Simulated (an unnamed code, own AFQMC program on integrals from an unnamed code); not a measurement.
# TiGe (singlet): quantum Monte Carlo beside coupled cluster at distance Ti1–Ge2 = 2.035 Å, def2-SVP

How near does AFQMC come to the top of the ladder for TiGe (singlet)?

Computed with the unnamed code, Gaussian basis, and an in-house AFQMC program on its integrals; all values are calculated. Level: def2-SVP, frozen cores.

To be run: PBE (unrestricted); r2SCAN (unrestricted); PBE0 (unrestricted); B3LYP (unrestricted); wB97M-V (unrestricted); B2PLYP (unrestricted); CCSD(T) on RHF; CCSDT(Q) on RHF; Phaseless AFQMC, CISD trial on RHF; Phaseless AFQMC, CISD trial on RHF; Phaseless AFQMC, first-order trial on RHF; UHF; CCSD(T) on UHF; Phaseless AFQMC, CISD trial on UHF; Phaseless AFQMC, single-determinant trial on UHF; Phaseless AFQMC, first-order trial on UHF.

21 further runs of the same task are left out: 21 that didn't finish. Runs told in other sessions of the task aren't counted.

## 1. The geometry

The geometry derives from a PBE0/def2-TZVP stationary point (not a proven minimum). One bond is set to the value named and the two fragments are kept rigid. No spin-orbit coupling is included. The filled d shell of Ge may be among the frozen orbitals whatever the setting's name suggests.

2 atoms, charge 0, spin multiplicity 1.

Atoms are counted from 1 here; the program's logs count them from 0.

Bond lengths: Ti1–Ge2 2.035 Å.

## 2. PBE (unrestricted)

The input, in.yaml:

```yaml
crystal:
  periodic: [false, false, false]
  atoms:
    - {symbol: Ti, position_ang: [0.000000, 0.000000, 0.000000]}
    - {symbol: Ge, position_ang: [0.000000, 0.000000, 2.035000]}
basis:
  gaussian: {orbitals: def2-SVP}
magnetization: {spin_polarized: true, initial_magnetization: 0}
hamiltonian: {xc: {name: PBE}}
output: {orbitals: {seedname: orbitals}}
```

Started as:

```sh
dft run in.yaml --threads 1 --pin off --events-out ev --progress --plain --max-ram 1382MiB
```

The program printed:

```text
Functional definition: PBE
  name "PBE"
  cite "Perdew, Burke & Ernzerhof, Phys. Rev. Lett. 77, 3865 (1996) doi:10.1103/PhysRevLett.77.3865"
  parent pbe
  parameter kappa = 0.804
  parameter beta = 0.06672455060314922
  exchange = pbe_x(kappa = kappa, mu = beta*pi^2/3)
  correlation = pbe_c(beta = beta)
731 factors; their error is unknown
mean field evaluation 1: about -79582.3235 eV, gradient 6.6e1 eV
mean field evaluation 2: about -79503.1776 eV, gradient 1.1e2 eV
mean field evaluation 4: about -79592.3282 eV, gradient 4.4e1 eV
mean field evaluation 8: about -79604.2555 eV, gradient 9.9e-1 eV
mean field evaluation 16: about -79604.2053 eV, gradient 1.1e-3 eV
mean field evaluation 32: about -79604.2025 eV, gradient 9.9e-1 eV
mean field evaluation 64: about -79604.2396 eV, gradient 1.0e-5 eV
mean field evaluation 96: about -79600.1143 eV, gradient 5.3e0 eV
mean field evaluation 128: about -79602.8642 eV, gradient 1.3e1 eV
mean field evaluation 160: about -79604.2118 eV, gradient 1.4e0 eV
mean field evaluation 192: about -79603.7271 eV, gradient 1.7e0 eV
mean field evaluation 224: about -79601.3337 eV, gradient 1.8e1 eV
mean field evaluation 256: about -79604.2148 eV, gradient 6.0e-1 eV
mean field evaluation 288: about -79603.3545 eV, gradient 4.6e0 eV
mean field -79604.23963837 eV, -2925.4018490185 hartree, gradient 4.1e-6 eV, S^2 0.485233; 21 other end points of the search recorded, 0 dependent functions left out
reference -79604.23968300 eV, -2925.4018506587 hartree; 27, 27 occupied and 36, 36 virtual orbitals, 731 factors
Total energy: -79604.23968300 eV, -2925.4018506587 hartree
```

It took 51 s on 1 thread of AMD EPYC 7R13 (Zen 3), shared host.

From the report: ⟨S²⟩ of the determinant 0.485 (pure singlet: 0.00).

## 3. r2SCAN (unrestricted)

Changes to in.yaml since step 2:

```diff
@@ -8,3 +8,2 @@
 magnetization: {spin_polarized: true, initial_magnetization: 0}
-hamiltonian: {xc: {name: PBE}}
-output: {orbitals: {seedname: orbitals}}
+hamiltonian: {xc: {name: r2SCAN}}
```

Launched as before.

The program printed (excerpt; [...] marks lines left out):

```text
Functional definition: r2SCAN
  name "r2SCAN"
  cite "Furness, Kaplan, Ning, Perdew & Sun, J. Phys. Chem. Lett. 11, 8208 (2020) doi:10.1021/acs.jpclett.0c02405"
  cite "Furness, Kaplan, Ning, Perdew & Sun, J. Phys. Chem. Lett. 11, 9248 (2020) doi:10.1021/acs.jpclett.0c03077"
  parent r2scan
[...]
731 factors; their error is unknown
[...]
mean field -79617.57783787 eV, -2925.8920188092 hartree, gradient 2.9e-6 eV, S^2 0.963486; 26 other end points of the search recorded, 0 dependent functions left out
reference -79617.57786242 eV, -2925.8920197113 hartree; 27, 27 occupied and 36, 36 virtual orbitals, 731 factors
Total energy: -79617.57786242 eV, -2925.8920197113 hartree
```

Wall time 2.5 min (1 thread of AMD EPYC 7R13 (Zen 3), shared host).

From the report: ⟨S²⟩ of the determinant 0.963 (pure singlet: 0.00). The determinant of r2SCAN (⟨S²⟩ 0.96) is far from a pure spin state, so its energy mixes those of several spin states; that is harmless only where they are near-degenerate.

## 4. PBE0 (unrestricted)

Changes to in.yaml since step 3:

```diff
@@ -8,2 +8,3 @@
 magnetization: {spin_polarized: true, initial_magnetization: 0}
-hamiltonian: {xc: {name: r2SCAN}}
+hamiltonian: {xc: {name: PBE0}}
+output: {orbitals: {seedname: orbitals}}
```

Launched as before.

The program printed (excerpt; [...] marks lines left out):

```text
Functional definition: PBE0
  name "PBE0"
  cite "Adamo & Barone, J. Chem. Phys. 110, 6158 (1999) doi:10.1063/1.478522"
  cite "Perdew, Burke & Ernzerhof, Phys. Rev. Lett. 77, 3865 (1996) doi:10.1103/PhysRevLett.77.3865"
  parent pbe
[...]
666 factors; integrals over basis functions are off by at most 9.2e-4 eV
[...]
mean field -79605.72147904 eV, -2925.4563056588 hartree, gradient 4.0e-6 eV, S^2 0.893107; 17 other end points of the search recorded, 0 dependent functions left out
reference -79605.72151311 eV, -2925.4563069106 hartree; 27, 27 occupied and 36, 36 virtual orbitals, 666 factors
Total energy: -79605.72151311 eV, -2925.4563069106 hartree
```

Wall time 50 s (1 thread of AMD EPYC 7R13 (Zen 3), shared host).

From the report: ⟨S²⟩ of the determinant 0.893 (pure singlet: 0.00). The determinant of PBE0 (⟨S²⟩ 0.89) is far from a pure spin state, so its energy mixes those of several spin states; that is harmless only where they are near-degenerate.

## 5. B3LYP (unrestricted)

Changes to in.yaml since step 4:

```diff
@@ -8,3 +8,2 @@
 magnetization: {spin_polarized: true, initial_magnetization: 0}
-hamiltonian: {xc: {name: PBE0}}
-output: {orbitals: {seedname: orbitals}}
+hamiltonian: {xc: {name: B3LYP}}
```

Launched as before.

The program printed (excerpt; [...] marks lines left out):

```text
Functional definition: B3LYP
  name "B3LYP"
  cite "Stephens, Devlin, Chabalowski & Frisch, J. Phys. Chem. 98, 11623 (1994) doi:10.1021/j100096a001"
  cite "Becke, Phys. Rev. A 38, 3098 (1988) doi:10.1103/PhysRevA.38.3098"
  cite "Lee, Yang & Parr, Phys. Rev. B 37, 785 (1988) doi:10.1103/PhysRevB.37.785"
  cite "Vosko, Wilk & Nusair, Can. J. Phys. 58, 1200 (1980) doi:10.1139/p80-159"
[...]
666 factors; integrals over basis functions are off by at most 9.2e-4 eV
[...]
mean field -79620.10795534 eV, -2925.9849989111 hartree, gradient 2.4e-6 eV, S^2 0.332902; 6 other end points of the search recorded, 0 dependent functions left out
reference -79620.10814247 eV, -2925.9850057883 hartree; 27, 27 occupied and 36, 36 virtual orbitals, 666 factors
Total energy: -79620.10814247 eV, -2925.9850057883 hartree
```

Wall time 42 s (1 thread of AMD EPYC 7R13 (Zen 3), shared host).

From the report: ⟨S²⟩ of the determinant 0.333 (pure singlet: 0.00).

## 6. wB97M-V (unrestricted)

Changes to in.yaml since step 5:

```diff
@@ -8,2 +8,3 @@
 magnetization: {spin_polarized: true, initial_magnetization: 0}
-hamiltonian: {xc: {name: B3LYP}}
+hamiltonian: {xc: {name: wB97M-V}}
+output: {orbitals: {seedname: orbitals}}
```

The command is unchanged.

The program printed (excerpt; [...] marks lines left out):

```text
Functional definition: wB97M-V
  name "wB97M-V"
  cite "Mardirossian & Head-Gordon, J. Chem. Phys. 144, 214110 (2016) doi:10.1063/1.4952647"
  cite "Becke, J. Chem. Phys. 107, 8554 (1997) doi:10.1063/1.475007"
  cite "Vydrov & Van Voorhis, J. Chem. Phys. 133, 244103 (2010) doi:10.1063/1.3521275"
  # Of w^i u^j: cxij and so on, Table III.
[...]
  gx(w, u) = 1 - cx + cx01*u + cx10*w
  gss(w, u) = css00 + css04*u^4 + css10*w + css20*w^2 + css43*w^4*u^3
  gos(w, u) = cos00 + cos10*w + (cos20 + cos21*u)*w^2 + (cos60 + cos61*u)*w^6
[...]
      + integral(e_c_pw_mod_opposite_spin*gos(b97_w_opposite, b97_u_opposite)) + vv10(b, c)
666 factors; integrals over basis functions are off by at most 9.2e-4 eV
146 factors; integrals over basis functions are off by at most 1.9e-4 eV
[...]
mean field -79613.55299996 eV, -2925.7441087439 hartree, gradient 8.5e-6 eV, S^2 0.310002; 4 other end points of the search recorded, 0 dependent functions left out
reference -79613.55304385 eV, -2925.7441103571 hartree; 27, 27 occupied and 36, 36 virtual orbitals, 666 factors
Total energy: -79613.55304385 eV, -2925.7441103571 hartree
```

Wall time 49 s (1 thread of AMD EPYC 7R13 (Zen 3), shared host); peak memory 0.37 GiB.

From the report: ⟨S²⟩ of the determinant 0.310 (pure singlet: 0.00).

## 7. B2PLYP (unrestricted)

Changes to in.yaml since step 6:

```diff
@@ -8,3 +8,3 @@
 magnetization: {spin_polarized: true, initial_magnetization: 0}
-hamiltonian: {xc: {name: wB97M-V}}
-output: {orbitals: {seedname: orbitals}}
+hamiltonian: {xc: {name: B2PLYP}}
+correlation: {electrons: outside_noble_gas}
```

The command is unchanged.

The program printed (excerpt; [...] marks lines left out):

```text
Functional definition: B2PLYP
  name "B2PLYP"
  cite "Grimme, J. Chem. Phys. 124, 034108 (2006) doi:10.1063/1.2148954"
  cite "Becke, Phys. Rev. A 38, 3098 (1988) doi:10.1103/PhysRevA.38.3098"
  cite "Lee, Yang & Parr, Phys. Rev. B 37, 785 (1988) doi:10.1103/PhysRevB.37.785"
[...]
666 factors; integrals over basis functions are off by at most 9.2e-4 eV
[...]
mean field -79598.35514162 eV, -2925.1855977517 hartree, gradient 1.6e-6 eV, S^2 1.803952; 25 other end points of the search recorded, 0 dependent functions left out
23 core orbitals not correlated: weight in the atoms' cores, before any rotation towards them, 0.997 or more for the frozen orbitals, at most 0.002 for the correlated occupied ones
reference -79598.35526095 eV, -2925.1856021370 hartree; 4, 4 occupied and 36, 36 virtual orbitals, 666 factors
second order -4.63680284 eV of doubles, -0.00000000 eV of singles
Total energy: -79599.60719772 eV, -2925.2316099645 hartree
```

It took 2 min on 1 thread of AMD EPYC 7R13 (Zen 3), shared host; peak memory 0.25 GiB.

From the report: ⟨S²⟩ of the determinant 1.804 (pure singlet: 0.00). The determinant of B2PLYP (⟨S²⟩ 1.80) is far from a pure spin state, so its energy mixes those of several spin states; that is harmless only where they are near-degenerate.

## 8. CCSD(T) on RHF

The input, in.yaml:

```yaml
crystal:
  periodic: [false, false, false]
  atoms:
    - {symbol: Ti, position_ang: [0.000000, 0.000000, 0.000000]}
    - {symbol: Ge, position_ang: [0.000000, 0.000000, 2.035000]}
basis:
  gaussian: {orbitals: def2-SVP}
magnetization: {spin_polarized: false}
correlation: {method: ccsd_t, electrons: outside_noble_gas, hamiltonian_folder: ham}
```

The command is unchanged.

The program printed (excerpt; [...] marks lines left out):

```text
Functional definition: HF
  name "HF"
  cite "Fock, Z. Phys. 61, 126 (1930) doi:10.1007/BF01340294"
  parent pbe
[...]
666 factors; integrals over basis functions are off by at most 9.2e-4 eV
[...]
mean field -79543.98453391 eV, -2923.1875147720 hartree, gradient 5.6e-6 eV, S^2 0.000000; 21 other end points of the search recorded, 0 dependent functions left out; unrestricted orbitals would lower it
[...]
determinant -79543.98453391 eV, -2923.1875147720 hartree, with singles and doubles -79550.29746434 eV, -2923.4195106863 hartree
determinant -79543.94655111 eV, -2923.1861189299 hartree, with singles and doubles -79550.30472575 eV, -2923.4197775383 hartree
determinant -79543.34371341 eV, -2923.1639650531 hartree, with singles and doubles -79548.48419110 eV, -2923.3528741237 hartree
determinant -79543.08075751 eV, -2923.1543016020 hartree, with singles and doubles -79548.87975240 eV, -2923.3674107335 hartree
[...]
determinant -79543.98453391 eV, -2923.1875147720 hartree, with singles and doubles -79550.30551961 eV, -2923.4198067119 hartree
determinant -79543.94655111 eV, -2923.1861189299 hartree, with singles and doubles -79550.29493417 eV, -2923.4194177043 hartree
[...]
unrestricted determinant -79546.62352689 eV, -2923.2844959751 hartree, S^2 2.4870
23 core orbitals not correlated: weight in the atoms' cores, before any rotation towards them, 0.998 or more for the frozen orbitals, at most 0.001 for the correlated occupied ones
reference -79543.94655111 eV, -2923.1861189299 hartree; 4, 4 occupied and 36, 36 virtual orbitals, 666 factors
second order -6.45925239 eV of doubles, -0.00000000 eV of singles
cycle   1  -6.34838220 eV  change    8.6e-7 eV  update   3.8e-6
perturbative correction -0.56599951 eV, -0.0208000982 hartree
WARN: the results are in doubt because among natural orbitals full CI differs from the method by -0.161 eV
Total energy: -79550.86093282 eV, -2923.4402177708 hartree
In doubt: among natural orbitals full CI differs from the method by -0.161 eV
```

Run time: 2 min. Hardware: 1 thread of AMD EPYC 7R13 (Zen 3), shared host.

From the report: correlation -6.9144 eV; T1 0.074; largest double amplitude 0.17. Mind the lines of doubt at the end of the log.

This run also writes the integrals to the folder ham.

## 9. CCSDT(Q) on RHF

Changes to in.yaml since step 8:

```diff
@@ -8,2 +8,2 @@
 magnetization: {spin_polarized: false}
-correlation: {method: ccsd_t, electrons: outside_noble_gas, hamiltonian_folder: ham}
+correlation: {method: ccsdt_q, electrons: outside_noble_gas}
```

Launched as before.

The program printed (excerpt; [...] marks lines left out):

```text
Functional definition: HF
  name "HF"
  cite "Fock, Z. Phys. 61, 126 (1930) doi:10.1007/BF01340294"
  parent pbe
[...]
1099 factors; integrals over basis functions are off by at most 2.1e-7 eV
[...]
mean field -79543.98460937 eV, -2923.1875175452 hartree, gradient 2.4e-6 eV, S^2 0.000000; 23 other end points of the search recorded, 0 dependent functions left out; unrestricted orbitals would lower it
[...]
determinant -79543.98460937 eV, -2923.1875175452 hartree, with singles and doubles -79550.29754800 eV, -2923.4195137608 hartree
determinant -79543.94662633 eV, -2923.1861216940 hartree, with singles and doubles -79550.30481141 eV, -2923.4197806862 hartree
determinant -79543.34379198 eV, -2923.1639679403 hartree, with singles and doubles -79548.48428562 eV, -2923.3528775974 hartree
[...]
determinant -79541.28297093 eV, -2923.0882341636 hartree, with singles and doubles -79545.83775886 eV, -2923.2556195328 hartree
determinant -79543.98460937 eV, -2923.1875175452 hartree, with singles and doubles -79550.30560303 eV, -2923.4198097775 hartree
determinant -79543.94662633 eV, -2923.1861216940 hartree, with singles and doubles -79550.29501618 eV, -2923.4194207182 hartree
[...]
unrestricted determinant -79546.62360272 eV, -2923.2844987619 hartree, S^2 2.4870
23 core orbitals not correlated: weight in the atoms' cores, before any rotation towards them, 0.998 or more for the frozen orbitals, at most 0.001 for the correlated occupied ones
reference -79543.94662633 eV, -2923.1861216940 hartree; 4, 4 occupied and 36, 36 virtual orbitals, 1099 factors
second order -6.45926951 eV of doubles, -0.00000000 eV of singles
cycle   1  -5.55030254 eV  change    9.1e-1 eV  update   2.2e-1
[...]
cycle  32  -7.00050796 eV  change   -7.1e-7 eV  update   4.2e-7
perturbative correction -0.15899579 eV, -0.0058429875 hartree
Total energy: -79551.10613008 eV, -2923.4492286041 hartree
```

Run time: 1.9 min. Hardware: 1 thread of AMD EPYC 7R13 (Zen 3), shared host; peak memory 0.26 GiB.

From the report: correlation -7.1595 eV; T1 0.064; largest double amplitude 0.25.

## 10. Phaseless AFQMC, CISD trial on RHF

It reads the integrals that the CCSD(T) run on this determinant wrote.

Started as:

```sh
afqmc ham --method phaseless --trial cisd --walkers 60 --populations 1 --least-time 40 --time-step 0.005 --steps-per-block 50 --equilibration-blocks 40 --max-blocks 300 --target-error 0.00034 --factor-cut 1e-05 --seed 2160 --release-times 0.24,0.6,1.2,2,3,4.2 --release-step 0.04 --release-every 4 --taylor-order 6
```

The program printed:

```text
orbitals 40  electrons 4 4  factors 368 of 666
reference energy -2923.18611893 Eh
CCSD correlation -0.23329859 Eh in 19 cycles, weight of the determinant in the CISD state 0.7316
energy of the start -2923.419417 Eh
 block  time / (1/Eh)  mean weight  energy / Eh
     1     0.250  0.9991  -2923.415816
     2     0.500  0.9998  -2923.417361
     3     0.750  0.9994  -2923.419514
     4     1.000  0.9988  -2923.419928
     5     1.250  1.0012  -2923.418549
     6     1.500  0.9996  -2923.430489
     7     1.750  1.0000  -2923.430608
     8     2.000  0.9984  -2923.437586
     9     2.250  0.9990  -2923.429450
    10     2.500  0.9985  -2923.434529
    17     4.250  0.9996  -2923.456283
    25     6.250  1.0000  -2923.450951
    33     8.250  0.9995  -2923.432001
    41    10.250  0.9993  -2923.447254
    49    12.250  0.9993  -2923.441171
    57    14.250  1.0008  -2923.445850
    65    16.250  1.0008  -2923.413920
    73    18.250  1.0020  -2923.437506
    81    20.250  0.9995  -2923.432351
    89    22.250  1.0000  -2923.443238
    97    24.250  1.0002  -2923.420812
   105    26.250  1.0004  -2923.444822
   113    28.250  0.9990  -2923.452675
   121    30.250  1.0019  -2923.441665
   129    32.250  1.0016  -2923.431540
   137    34.250  1.0022  -2923.419618
   145    36.250  0.9997  -2923.438596
   153    38.250  0.9996  -2923.462566
   161    40.250  1.0002  -2923.430716
   169    42.250  0.9996  -2923.462161
   177    44.250  1.0008  -2923.454562
   185    46.250  1.0003  -2923.434788
   193    48.250  1.0005  -2923.429436
   201    50.250  1.0002  -2923.418263
   209    52.250  0.9979  -2923.423965
   217    54.250  0.9999  -2923.445885
   225    56.250  0.9993  -2923.439800
   233    58.250  0.9993  -2923.429887
   241    60.250  1.0007  -2923.444194
   249    62.250  1.0000  -2923.437043
   257    64.250  0.9997  -2923.441419
   265    66.250  1.0015  -2923.443195
   273    68.250  1.0013  -2923.440400
   281    70.250  1.0015  -2923.433959
   289    72.250  0.9993  -2923.425828
   297    74.250  0.9999  -2923.431675
   305    76.250  0.9992  -2923.453920
   313    78.250  1.0014  -2923.432557
   321    80.250  0.9998  -2923.414681
   329    82.250  1.0005  -2923.411014
   337    84.250  1.0016  -2923.461983
blocks merged  error / Eh  count
     1  0.000894  300
     2  0.001130  150
     4  0.001441  75
     8  0.001671  37
    16  0.001309  18
    32  0.001183  9
released: time / (1/Eh)  energy / Eh  error  mean overlap
  0.24  -2923.442015  0.002109  0.9987
  0.60  -2923.441937  0.001924  1.0108
  1.20  -2923.446493  0.003273  1.0083
  2.00  -2923.446641  0.003844  1.0109
  3.00  -2923.464157  0.010775  0.9907
  4.20  -2923.465900  0.013551  0.9746
energy -2923.437953 +/- 0.001671 Eh
```

Energy -79550.7993 ± 0.0455 eV. The run doesn't count as converged. Caveats: constraint bias not in the error; error above the target; large difference.

## 11. Phaseless AFQMC, CISD trial on RHF (settings varied)

It reads the integrals that the CCSD(T) run on this determinant wrote.

Started as:

```sh
afqmc ham --method phaseless --trial cisd --walkers 40 --populations 1 --least-time 40 --time-step 0.04 --steps-per-block 50 --equilibration-blocks 5 --max-blocks 10 --target-error 0.00068 --factor-cut 1e-05 --seed 3132 --taylor-order 6
```

The program printed:

```text
orbitals 40  electrons 4 4  factors 368 of 666
reference energy -2923.18611893 Eh
CCSD correlation -0.23329859 Eh in 19 cycles, weight of the determinant in the CISD state 0.7316
energy of the start -2923.419417 Eh
 block  time / (1/Eh)  mean weight  energy / Eh
     1     2.000  0.9830  -2923.428468
     2     4.000  0.9977  -2923.426952
     3     6.000  0.9917  -2923.434473
     4     8.000  1.0131  -2923.478856
     5    10.000  0.9832  -2923.435325
     6    12.000  0.9915  -2923.420715
     7    14.000  1.0047  -2923.409799
     8    16.000  0.9929  -2923.421757
     9    18.000  0.9925  -2923.416408
    10    20.000  1.0134  -2923.429658
    11    22.000  1.0026  -2923.423957
    12    24.000  1.0102  -2923.462960
    13    26.000  0.9878  -2923.456198
    14    28.000  0.9925  -2923.426113
    15    30.000  0.9966  -2923.426389
no energy: too few blocks
```

No energy. The run doesn't count as converged. Caveats: large difference.

(Part 1 of 2 ends here.)
